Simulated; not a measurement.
# SiGe: the cost of one run

Computed with an electronic-structure code (DFT r2SCAN, scalar-relativistic, plane waves, PAW, unless a step's input says otherwise).

## (1) The structure to begin with

The structure is hexagonal, space group P6_3mc (No. 186). The conventional cell has a = 3.904 Å, b = 3.904 Å, c = 6.451 Å, α = 90.00°, β = 90.00°, γ = 120.00°. Si (site symmetry 3m) has 4 Ge at 2.40 to 2.41 Å in its first shell of neighbours. Around Ge (site symmetry 3m) lie 4 Si at 2.40 to 2.41 Å.

Coordinates:

```cif
data_structure
_symmetry_space_group_name_H-M 'P 1'
_symmetry_Int_Tables_number 1
_cell_length_a 3.9045
_cell_length_b 3.9045
_cell_length_c 6.4508
_cell_angle_alpha 90.000
_cell_angle_beta 90.000
_cell_angle_gamma 120.000
_cell_volume 85.17
loop_
_atom_site_label
_atom_site_type_symbol
_atom_site_fract_x
_atom_site_fract_y
_atom_site_fract_z
_atom_site_occupancy
Si1 Si 0.66667 0.33333 0.87461 1
Si2 Si 0.33333 0.66667 0.37461 1
Ge1 Ge 0.66667 0.33333 0.50039 1
Ge2 Ge 0.33333 0.66667 0.00039 1
```

It goes back to an entry of the Materials Project, which need not be the stable form.

The cell is taken as given, not relaxed at this level.

## (2) The reference cell

Reference values: F = -9883.8355 eV; pressure 0.03 GPa; largest force 0.017 eV/Å; gap on the mesh 0.66 eV. It was computed beforehand with the settings of the runs below.

## (3) The scan: random displacements

All atoms are moved at random with no net shift, in some cells together with a random strain.

## (4) Point rms move = 0.282 Å

input.yaml

```yaml
crystal:
  lattice:
    - [3.8007576266, -0.1155492945, 0.057055049]
    - [-2.0004474377, 3.354316906, -0.1281974182]
    - [0.094264139, -0.1901453836, 6.2231751462]
  atoms:
    - { symbol: Si, position: [0.6564995734, 0.41482232, 0.8539697706] }
    - { symbol: Si, position: [0.335069022, 0.6378918024, 0.3752901101] }
    - { symbol: Ge, position: [0.7216106491, 0.366399749, 0.5336077096] }
    - { symbol: Ge, position: [0.2868207556, 0.5808861285, -0.0128695903] }
basis:
  ecutwfc: 500
kpoints:
  mp_grid: { grid: [12, 12, 4] }
hamiltonian:
  xc: r2scan
scf:
  occupations: { method: gaussian, width: 0.05 }
output:
  forces: true
  stress: true
  eigenvalues: true
  write_density: true
  write_potential: true
  elf: true
  volumetric_format: npy
```

Started as:

```
> dft run input.yaml --threads 2 --pin off --max-ram 5120MiB --backend cpu --events-out ev --progress --plain --runs-dir out
```

**Question.** How long does this run take on 2 threads of Intel Xeon at 2.50GHz (Skylake/Cascade Lake), shared host, and how much memory does it need?

About 2.6 min, with a peak of 0.88 GiB.
